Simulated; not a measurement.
# B32N31O: the cost of one run

Computed with an electronic-structure code (DFT PBE+D3(BJ), scalar-relativistic, plane waves, PAW, unless a step's input says otherwise).

The COD entry's cell or inner coordinates are ideal or old and differ from later refinements, so a difference from it is no clean test against experiment.

2 further runs of the same task are left out: 2 set aside as unsound or not needed.

**1. The starting structure**

Symmetry: P6_3/mmc, No. 194, hexagonal system. Conventional cell: a = 2.506 Å, b = 2.506 Å, c = 6.614 Å, α = 90.00°, β = 90.00°, γ = 120.00°. B (site symmetry -6m2) has 3 N at 1.45 Å as nearest neighbours. N (site symmetry -6m2) has 3 B at 1.45 Å as nearest neighbours.

Coordinates:

```cif
data_structure
_symmetry_space_group_name_H-M 'P 1'
_symmetry_Int_Tables_number 1
_cell_length_a 2.5064
_cell_length_b 2.5064
_cell_length_c 6.6141
_cell_angle_alpha 90.000
_cell_angle_beta 90.000
_cell_angle_gamma 120.000
_cell_volume 35.98
loop_
_atom_site_label
_atom_site_type_symbol
_atom_site_fract_x
_atom_site_fract_y
_atom_site_fract_z
_atom_site_occupancy
B1 B 0.33333 0.66667 0.25000 1
B2 B 0.66667 0.33333 0.75000 1
N1 N 0.33333 0.66667 0.75000 1
N2 N 0.66667 0.33333 0.25000 1
```

It is the result of an earlier relaxation at this level (volume 9.00 Å³/atom; gap on the mesh: 4.27 eV).

The host's static dielectric tensor, from an earlier linear-response run, has a mean of 5.43.

The perfect supercell (rows 2 4 0; 3 2 -1; -1 2 -1 in vectors of this cell) comes from an earlier run at this level (64 atoms, E(σ→0) -17365.9491 eV, gap 4.25 eV on its own mesh).

**2. Making the defect**

The atom at (0.542, 0.625, 0.625) of the supercell is replaced. A small random displacement (spread 0.05 Å) lets the symmetry of the site break. Its neighbours are 3 B at 1.45 Å.

**3. Charge state 0**

Input file input.yaml:

```yaml
crystal:
  lattice:
    - [0.0, 8.6825123375, 0.0]
    - [5.0128508353, 4.3412561688, -6.6141239334]
    - [-5.0128508353, 4.3412561688, -6.6141239334]
  atoms:
    - { symbol: B, position: [0.2916666667, 0.875, 0.875] }
    - { symbol: B, position: [0.2916666667, 0.125, 0.625] }
    - { symbol: B, position: [0.5416666667, 0.0, 0.75] }
    - { symbol: B, position: [0.2916666667, 0.375, 0.375] }
    - { symbol: B, position: [0.7916666667, 0.875, 0.875] }
    - { symbol: B, position: [0.5416666667, 0.25, 0.5] }
    - { symbol: B, position: [0.7916666667, 0.125, 0.625] }
    - { symbol: B, position: [0.0416666667, 0.0, 0.75] }
    - { symbol: B, position: [0.2916666667, 0.625, 0.125] }
    - { symbol: B, position: [0.5416666667, 0.5, 0.25] }
    - { symbol: B, position: [0.7916666667, 0.375, 0.375] }
    - { symbol: B, position: [0.0416666667, 0.25, 0.5] }
    - { symbol: B, position: [0.5416666667, 0.75, 0.0] }
    - { symbol: B, position: [0.7916666667, 0.625, 0.125] }
    - { symbol: B, position: [0.0416666667, 0.5, 0.25] }
    - { symbol: B, position: [0.0416666667, 0.75, 0.0] }
    - { symbol: B, position: [0.4635883044, 0.7520565347, 0.4920751671], spin: 0.25 }
    - { symbol: B, position: [0.4583333333, 0.0, 0.25] }
    - { symbol: B, position: [0.7083333333, 0.875, 0.375] }
    - { symbol: B, position: [0.4583333333, 0.25, 0.0] }
    - { symbol: B, position: [0.9583333333, 0.75, 0.5] }
    - { symbol: B, position: [0.7083333333, 0.125, 0.125] }
    - { symbol: B, position: [0.9583333333, 0.0, 0.25] }
    - { symbol: B, position: [0.2083333333, 0.875, 0.375] }
    - { symbol: B, position: [0.4579166431, 0.5026973322, 0.7472790839], spin: 0.25 }
    - { symbol: B, position: [0.7083333333, 0.375, 0.875] }
    - { symbol: B, position: [0.9583333333, 0.25, 0.0] }
    - { symbol: B, position: [0.2083333333, 0.125, 0.125] }
    - { symbol: B, position: [0.7165851166, 0.6139196423, 0.6292325267], spin: 0.25 }
    - { symbol: B, position: [0.9583333333, 0.5, 0.75] }
    - { symbol: B, position: [0.2083333333, 0.375, 0.875] }
    - { symbol: B, position: [0.2083333333, 0.625, 0.625] }
    - { symbol: O, position: [0.5306925158, 0.6200902457, 0.6306759888], spin: 0.25 }
    - { symbol: "N", position: [0.5416666667, 0.875, 0.375] }
    - { symbol: "N", position: [0.7916666667, 0.75, 0.5] }
    - { symbol: "N", position: [0.5416666667, 0.125, 0.125] }
    - { symbol: "N", position: [0.0416666667, 0.625, 0.625] }
    - { symbol: "N", position: [0.7916666667, 0.0, 0.25] }
    - { symbol: "N", position: [0.0416666667, 0.875, 0.375] }
    - { symbol: "N", position: [0.2916666667, 0.75, 0.5] }
    - { symbol: "N", position: [0.5416666667, 0.375, 0.875] }
    - { symbol: "N", position: [0.7916666667, 0.25, 0.0] }
    - { symbol: "N", position: [0.0416666667, 0.125, 0.125] }
    - { symbol: "N", position: [0.2916666667, 0.0, 0.25] }
    - { symbol: "N", position: [0.7916666667, 0.5, 0.75] }
    - { symbol: "N", position: [0.0416666667, 0.375, 0.875] }
    - { symbol: "N", position: [0.2916666667, 0.25, 0.0] }
    - { symbol: "N", position: [0.2916666667, 0.5, 0.75] }
    - { symbol: "N", position: [0.2083333333, 0.0, 0.75] }
    - { symbol: "N", position: [0.2083333333, 0.25, 0.5] }
    - { symbol: "N", position: [0.4583333333, 0.125, 0.625] }
    - { symbol: "N", position: [0.2083333333, 0.5, 0.25] }
    - { symbol: "N", position: [0.7083333333, 0.0, 0.75] }
    - { symbol: "N", position: [0.4583333333, 0.375, 0.375] }
    - { symbol: "N", position: [0.7083333333, 0.25, 0.5] }
    - { symbol: "N", position: [0.9583333333, 0.125, 0.625] }
    - { symbol: "N", position: [0.2083333333, 0.75, 0.0] }
    - { symbol: "N", position: [0.4583333333, 0.625, 0.125] }
    - { symbol: "N", position: [0.7083333333, 0.5, 0.25] }
    - { symbol: "N", position: [0.9583333333, 0.375, 0.375] }
    - { symbol: "N", position: [0.4583333333, 0.875, 0.875] }
    - { symbol: "N", position: [0.7083333333, 0.75, 0.0] }
    - { symbol: "N", position: [0.9583333333, 0.625, 0.125] }
    - { symbol: "N", position: [0.9583333333, 0.875, 0.875] }
  host:
    lattice:
      - [2.5064254176, 0.0, 0.0]
      - [-1.2532127088, 2.1706280844, 0.0]
      - [0.0, 0.0, 6.6141239334]
    atoms:
      - { symbol: B, position: [0.3333333333, 0.6666666667, 0.25] }
      - { symbol: B, position: [0.6666666667, 0.3333333333, 0.75] }
      - { symbol: "N", position: [0.3333333333, 0.6666666667, 0.75] }
      - { symbol: "N", position: [0.6666666667, 0.3333333333, 0.25] }
basis:
  ecutwfc: 420
  xc_grid: 2
kpoints:
  mp_grid: { grid: [2, 2, 2], shift: [0.0, 0.0, 0.0] }
hamiltonian:
  xc: pbe
  dispersion: d3bj
scf:
  occupations: { method: gaussian, width: 0.01 }
output:
  forces: true
  stress: false
  eigenvalues: true
  populations: true
  charged_corrections:
    defect_position: [0.54166667, 0.625, 0.625]
    epsilon: [[6.5653, 0.0, 0.0], [0.0, 6.5653, 0.0], [0.0, 0.0, 3.1722]]
  write_density: true
  write_potential: true
  elf: true
  volumetric_format: npy
magnetization:
  spin_polarized: true
relax:
  adjacent_minimum: "off"
  f_tol: 0.025
  max_steps: 60
```

The run is started by

```sh
$ dft run input.yaml --threads 4 --pin off --max-ram 10240MiB --backend cpu --events-out ev --progress --plain --runs-dir out
```

What time and memory should one allow on 4 threads of Oxide Virtual Turin-like (Zen 5), shared host?

About 10 min, with a peak of 3.3 GiB.
